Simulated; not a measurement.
# C₂H₆BBrO: a spread of methods and bases, part 2 of 2

Gaussian basis; the settings change from run to run. The steps go on from the part before.

## 6. revPBE/cc-pVTZ

Set apart from the defaults: D3(BJ) with three-body dispersion, high accuracy.

The input, in.yaml:

```yaml
crystal:
  periodic: [false, false, false]
  atoms:
    - {symbol: B, position_ang: [-0.970986, 1.078412, -0.484160]}
    - {symbol: C, position_ang: [-0.208242, -0.251078, -0.179760]}
    - {symbol: C, position_ang: [0.752393, -0.424076, 0.938885]}
    - {symbol: O, position_ang: [-0.477951, -1.319862, -0.881406]}
    - {symbol: Br, position_ang: [0.807333, 1.478667, -1.578355]}
    - {symbol: H, position_ang: [-1.014713, 1.852574, 0.429018]}
    - {symbol: H, position_ang: [-1.888157, 0.996711, -1.245297]}
    - {symbol: H, position_ang: [1.123247, 0.535708, 1.287546]}
    - {symbol: H, position_ang: [1.594330, -1.071843, 0.675788]}
    - {symbol: H, position_ang: [0.197037, -0.898763, 1.757901]}
    - {symbol: H, position_ang: [0.151109, -2.033348, -0.699660]}
basis:
  gaussian: {orbitals: cc-pVTZ}
hamiltonian: {xc: {name: revPBE}, dispersion: d3bjatm}
accuracy: high
```

Command:

```sh
$ dft run in.yaml --threads 4 --pin off --events-out ev --progress --plain --max-ram 10444MiB
```

The program printed:

```text
Functional definition: revPBE
  name "revPBE"
  cite "Zhang & Yang, Phys. Rev. Lett. 80, 890 (1998) doi:10.1103/PhysRevLett.80.890"
  cite "Perdew, Burke & Ernzerhof, Phys. Rev. Lett. 77, 3865 (1996) doi:10.1103/PhysRevLett.77.3865"
  parameter kappa = 1.245
  parameter beta = 0.06672455060314922
  exchange = pbe_x(kappa = kappa, mu = beta*pi^2/3)
  correlation = pbe_c(beta = beta)
4371 factors; integrals over basis functions are off by at most 4.5e-9 eV
mean field evaluation 1: about -74923.1919 eV, gradient 7.6e1 eV
mean field evaluation 2: about -74895.6864 eV, gradient 1.3e2 eV
mean field evaluation 4: about -74936.4842 eV, gradient 1.6e1 eV
mean field evaluation 8: about -74936.9767 eV, gradient 3.5e-1 eV
mean field evaluation 16: about -74936.9770 eV, gradient 5.8e-5 eV
mean field -74936.97699712 eV, -2753.8831105368 hartree, gradient 2.3e-8 eV, S^2 0.000000; 0 other end points of the search recorded, 0 dependent functions left out
reference -74936.97700176 eV, -2753.8831107072 hartree; 33, 33 occupied and 214, 214 virtual orbitals, 4371 factors
Total energy: -74937.59706623 eV, -2753.9058976562 hartree
```

Run time: 7.5 s. Hardware: 4 threads of Intel Xeon 6975P-C, shared host; peak memory 1.7 GiB.

## 7. CAM-B3LYP/def2-SVPD

This run has atoms shaken by 0.03 Å, a point charge of 0.50 e beside it.

The input, in.yaml:

```yaml
crystal:
  periodic: [false, false, false]
  atoms:
    - {symbol: B, position_ang: [-0.981515, 1.100233, -0.511892]}
    - {symbol: C, position_ang: [-0.177869, -0.211721, -0.158004]}
    - {symbol: C, position_ang: [0.745835, -0.484263, 0.955561]}
    - {symbol: O, position_ang: [-0.481143, -1.275405, -0.875355]}
    - {symbol: Br, position_ang: [0.804505, 1.507945, -1.556648]}
    - {symbol: H, position_ang: [-1.027538, 1.868117, 0.414613]}
    - {symbol: H, position_ang: [-1.911021, 0.977345, -1.247052]}
    - {symbol: H, position_ang: [1.110137, 0.520262, 1.258729]}
    - {symbol: H, position_ang: [1.576478, -1.089780, 0.674920]}
    - {symbol: H, position_ang: [0.228811, -0.896437, 1.726314]}
    - {symbol: H, position_ang: [0.177556, -2.062059, -0.683707]}
basis:
  gaussian: {orbitals: def2-SVPD, point_charges: [{charge: 0.50, position_ang: [6.547, -0.956, -0.459]}]}
hamiltonian: {xc: {name: CAM-B3LYP}}
output: {forces: true}
```

Same command.

The program printed, shortened:

```text
Functional definition: CAM-B3LYP
  name "CAM-B3LYP"
  cite "Yanai, Tew & Handy, Chem. Phys. Lett. 393, 51 (2004) doi:10.1016/j.cplett.2004.06.011"
  cite "Iikura, Tsuneda, Yanai & Hirao, J. Chem. Phys. 115, 3540 (2001) doi:10.1063/1.1383587"
  cite "Becke, Phys. Rev. A 38, 3098 (1988) doi:10.1103/PhysRevA.38.3098"
  cite "Lee, Yang & Parr, Phys. Rev. B 37, 785 (1988) doi:10.1103/PhysRevB.37.785"
  cite "Vosko, Wilk & Nusair, Can. J. Phys. 58, 1200 (1980) doi:10.1139/p80-159"
[...]
  # Exact exchange under (alpha + beta erf(omega r))/r, Becke's under what is left of 1/r.
[...]
1540 factors; their error is unknown
569 factors; integrals over basis functions are off by at most 2.0e-5 eV
[...]
mean field -74930.16614194 eV, -2753.6328162255 hartree, gradient 6.9e-5 eV, S^2 0.000000; 0 other end points of the search recorded, 0 dependent functions left out
[...]
Atom 1 at    -0.177869    -0.211721    -0.158004 Å, force    -1.293887    -1.195151    -0.918063 eV/Å
Atom 2 at     0.745835    -0.484263     0.955561 Å, force     1.461860     3.761992    -1.894037 eV/Å
Atom 3 at    -0.481143    -1.275405    -0.875355 Å, force     1.997671    -1.889056     0.541000 eV/Å
Atom 4 at     0.804505     1.507945    -1.556648 Å, force     0.373158     0.195046    -0.326701 eV/Å
Atom 5 at    -1.027538     1.868117     0.414613 Å, force    -0.088069     0.110905    -0.067250 eV/Å
Atom 6 at    -1.911021     0.977345    -1.247052 Å, force    -0.047759    -0.047957    -0.167841 eV/Å
Atom 7 at     1.110137     0.520262     1.258729 Å, force     0.102605    -0.618833     0.264650 eV/Å
Atom 8 at     1.576478    -1.089780     0.674920 Å, force     0.868856    -0.781451    -0.349281 eV/Å
Atom 9 at     0.228811    -0.896437     1.726314 Å, force    -1.860010    -1.500737     2.650490 eV/Å
Atom 10 at     0.177556    -2.062059    -0.683707 Å, force    -1.898249     2.071117    -0.592792 eV/Å
Dipole moment:     0.249208    -0.882571     0.558702 e Å
```

It took 2.3 s on 4 threads of Intel Xeon 6975P-C, shared host; peak memory 0.65 GiB.

Largest force 4.458 eV/Å, dipole 5.16 D.

## 8. wB97X/ANO-RCC-VTZP

The input, in.yaml:

```yaml
crystal:
  periodic: [false, false, false]
  atoms:
    - {symbol: B, position_ang: [-0.970986, 1.078412, -0.484160]}
    - {symbol: C, position_ang: [-0.208242, -0.251078, -0.179760]}
    - {symbol: C, position_ang: [0.752393, -0.424076, 0.938885]}
    - {symbol: O, position_ang: [-0.477951, -1.319862, -0.881406]}
    - {symbol: Br, position_ang: [0.807333, 1.478667, -1.578355]}
    - {symbol: H, position_ang: [-1.014713, 1.852574, 0.429018]}
    - {symbol: H, position_ang: [-1.888157, 0.996711, -1.245297]}
    - {symbol: H, position_ang: [1.123247, 0.535708, 1.287546]}
    - {symbol: H, position_ang: [1.594330, -1.071843, 0.675788]}
    - {symbol: H, position_ang: [0.197037, -0.898763, 1.757901]}
    - {symbol: H, position_ang: [0.151109, -2.033348, -0.699660]}
basis:
  gaussian: {orbitals: ANO-RCC-VTZP}
hamiltonian: {xc: {name: wB97X}}
```

Same command.

The program printed, shortened:

```text
Functional definition: wB97X
  name "wB97X"
  cite "Chai & Head-Gordon, J. Chem. Phys. 128, 084106 (2008) doi:10.1063/1.2834918"
  cite "Becke, J. Chem. Phys. 107, 8554 (1997) doi:10.1063/1.475007"
[...]
  # The coefficients of nought are those of the uniform gas.
[...]
      + exact_x_lr(omega)
[...]
      + integral(e_c_pw_opposite_spin*poly(b97_u_opposite, 1, cos1, cos2, cos3, cos4))
1706 factors; their error is unknown
442 factors; integrals over basis functions are off by at most 9.5e-6 eV
[...]
mean field -75820.79350457 eV, -2786.3627681132 hartree, gradient 5.4e-5 eV, S^2 0.000000; 0 other end points of the search recorded, 0 dependent functions left out
reference -75820.79345505 eV, -2786.3627662936 hartree; 33, 33 occupied and 214, 214 virtual orbitals, 1706 factors
Total energy: -75820.79345505 eV, -2786.3627662936 hartree
Relativity: scalar
```

Run time: 9 s. Hardware: 4 threads of Intel Xeon 6975P-C, shared host; peak memory 0.9 GiB.

## 9. B97/cc-pVTZ-DK

Set apart from the defaults: atoms shaken by 0.03 Å, the search for lower states set to light.

The input, in.yaml:

```yaml
crystal:
  periodic: [false, false, false]
  atoms:
    - {symbol: B, position_ang: [-0.957676, 1.089624, -0.497636]}
    - {symbol: C, position_ang: [-0.215296, -0.340705, -0.120870]}
    - {symbol: C, position_ang: [0.729486, -0.469369, 0.914075]}
    - {symbol: O, position_ang: [-0.504422, -1.360464, -0.850371]}
    - {symbol: Br, position_ang: [0.805116, 1.482121, -1.566216]}
    - {symbol: H, position_ang: [-1.013404, 1.904502, 0.443094]}
    - {symbol: H, position_ang: [-1.968397, 0.986245, -1.247655]}
    - {symbol: H, position_ang: [1.097331, 0.495124, 1.247647]}
    - {symbol: H, position_ang: [1.584216, -1.049425, 0.646958]}
    - {symbol: H, position_ang: [0.201589, -0.907793, 1.738612]}
    - {symbol: H, position_ang: [0.143697, -2.028389, -0.655843]}
basis:
  gaussian: {orbitals: cc-pVTZ-DK}
hamiltonian: {xc: {name: B97}}
scf: {lower_state_search: light}
```

Launched as before.

The program printed, shortened:

```text
Functional definition: B97
  name "B97"
  cite "Becke, J. Chem. Phys. 107, 8554 (1997) doi:10.1063/1.475007"
[...]
      + integral(e_c_pw_opposite_spin*poly(b97_u_opposite, cos0, cos1, cos2))
1474 factors; their error is unknown
[...]
mean field -75814.36713070 eV, -2786.1266032293 hartree, gradient 7.5e-5 eV, S^2 0.000000; 0 other end points of the search recorded, 0 dependent functions left out
reference -75814.36715572 eV, -2786.1266041490 hartree; 33, 33 occupied and 214, 214 virtual orbitals, 1474 factors
Total energy: -75814.36715572 eV, -2786.1266041490 hartree
Relativity: scalar
```

Run time: 3.2 s. Hardware: 4 threads of Intel Xeon 6975P-C, shared host.

## 10. r2SCAN0/6-31G*

The input, in.yaml:

```yaml
crystal:
  periodic: [false, false, false]
  atoms:
    - {symbol: B, position_ang: [-0.970986, 1.078412, -0.484160]}
    - {symbol: C, position_ang: [-0.208242, -0.251078, -0.179760]}
    - {symbol: C, position_ang: [0.752393, -0.424076, 0.938885]}
    - {symbol: O, position_ang: [-0.477951, -1.319862, -0.881406]}
    - {symbol: Br, position_ang: [0.807333, 1.478667, -1.578355]}
    - {symbol: H, position_ang: [-1.014713, 1.852574, 0.429018]}
    - {symbol: H, position_ang: [-1.888157, 0.996711, -1.245297]}
    - {symbol: H, position_ang: [1.123247, 0.535708, 1.287546]}
    - {symbol: H, position_ang: [1.594330, -1.071843, 0.675788]}
    - {symbol: H, position_ang: [0.197037, -0.898763, 1.757901]}
    - {symbol: H, position_ang: [0.151109, -2.033348, -0.699660]}
basis:
  gaussian: {orbitals: "6-31G*"}
hamiltonian: {xc: {name: r2SCAN0}}
```

Same command.

The program printed, shortened:

```text
Functional definition: r2SCAN0
  name "r2SCAN0"
  cite "Bursch, Neugebauer, Ehlert & Grimme, J. Chem. Phys. 156, 134105 (2022) doi:10.1063/5.0086040"
  cite "Furness, Kaplan, Ning, Perdew & Sun, J. Phys. Chem. Lett. 11, 8208 (2020) doi:10.1021/acs.jpclett.0c02405"
  cite "Furness, Kaplan, Ning, Perdew & Sun, J. Phys. Chem. Lett. 11, 9248 (2020) doi:10.1021/acs.jpclett.0c03077"
  parent r2scan
[...]
1077 factors; integrals over basis functions are off by at most 7.5e-4 eV
[...]
mean field -74929.10748078 eV, -2753.5939111456 hartree, gradient 1.9e-5 eV, S^2 0.000000; 0 other end points of the search recorded, 0 dependent functions left out
reference -74929.10748680 eV, -2753.5939113667 hartree; 33, 33 occupied and 74, 74 virtual orbitals, 1077 factors
Total energy: -74929.10748680 eV, -2753.5939113667 hartree
```

Wall time 1.2 s (4 threads of Intel Xeon 6975P-C, shared host).

## 11. The runs in one table

```
              level  charge  multiplicity              geometry  functions  energy (eV)    time
      r2SCAN/6-31G*       0             1  shaken, point charge        107   -74929.362  0.55 s
    PBE/aug-cc-pVTZ       0             1                shaken        381   -74927.685   3.5 s
PBE0-DH/def2-mTZVPP       0             1               relaxed        147   -74926.483   3.7 s
    CAM-B3LYP/6-31G       0             1  shaken, point charge         77   -74924.965   0.5 s
     revPBE/cc-pVTZ       0             1               relaxed        247   -74937.597   7.5 s
CAM-B3LYP/def2-SVPD       0             1  shaken, point charge        172   -74930.166   2.3 s
 wB97X/ANO-RCC-VTZP       0             1               relaxed        247   -75820.793     9 s
     B97/cc-pVTZ-DK       0             1                shaken        247   -75814.367   3.2 s
     r2SCAN0/6-31G*       0             1               relaxed        107   -74929.107   1.2 s
```

## 12. Outcome

The summary covers parts 1 to 2.

| quantity | value |
| --- | --- |
| runs | 9 |
| quickest | CAM-B3LYP/6-31G, 0.5 s |
| slowest | wB97X/ANO-RCC-VTZP, 9 s |
| spread of total energies, same state and geometry | 894.3 eV |

**Reading.** wB97X/ANO-RCC-VTZP took 18 times as long as CAM-B3LYP/6-31G. The jobs differ in tasks and options as well as level. Total energies at one charge and spin differ by 894 eV between levels, so only differences within one level mean anything. Some of these runs are scalar-relativistic and others not, which shifts the totals of all-electron atoms past neon by eV; core potentials, where a basis has them, take the core out of the total altogether. At the PBE0-D4/def2-TZVP geometry and in the same state, runs without warnings or point charges leave forces up to 0.22 eV/Å (PBE0-DH/def2-mTZVPP), against 4.2 eV/Å where the atoms were moved.
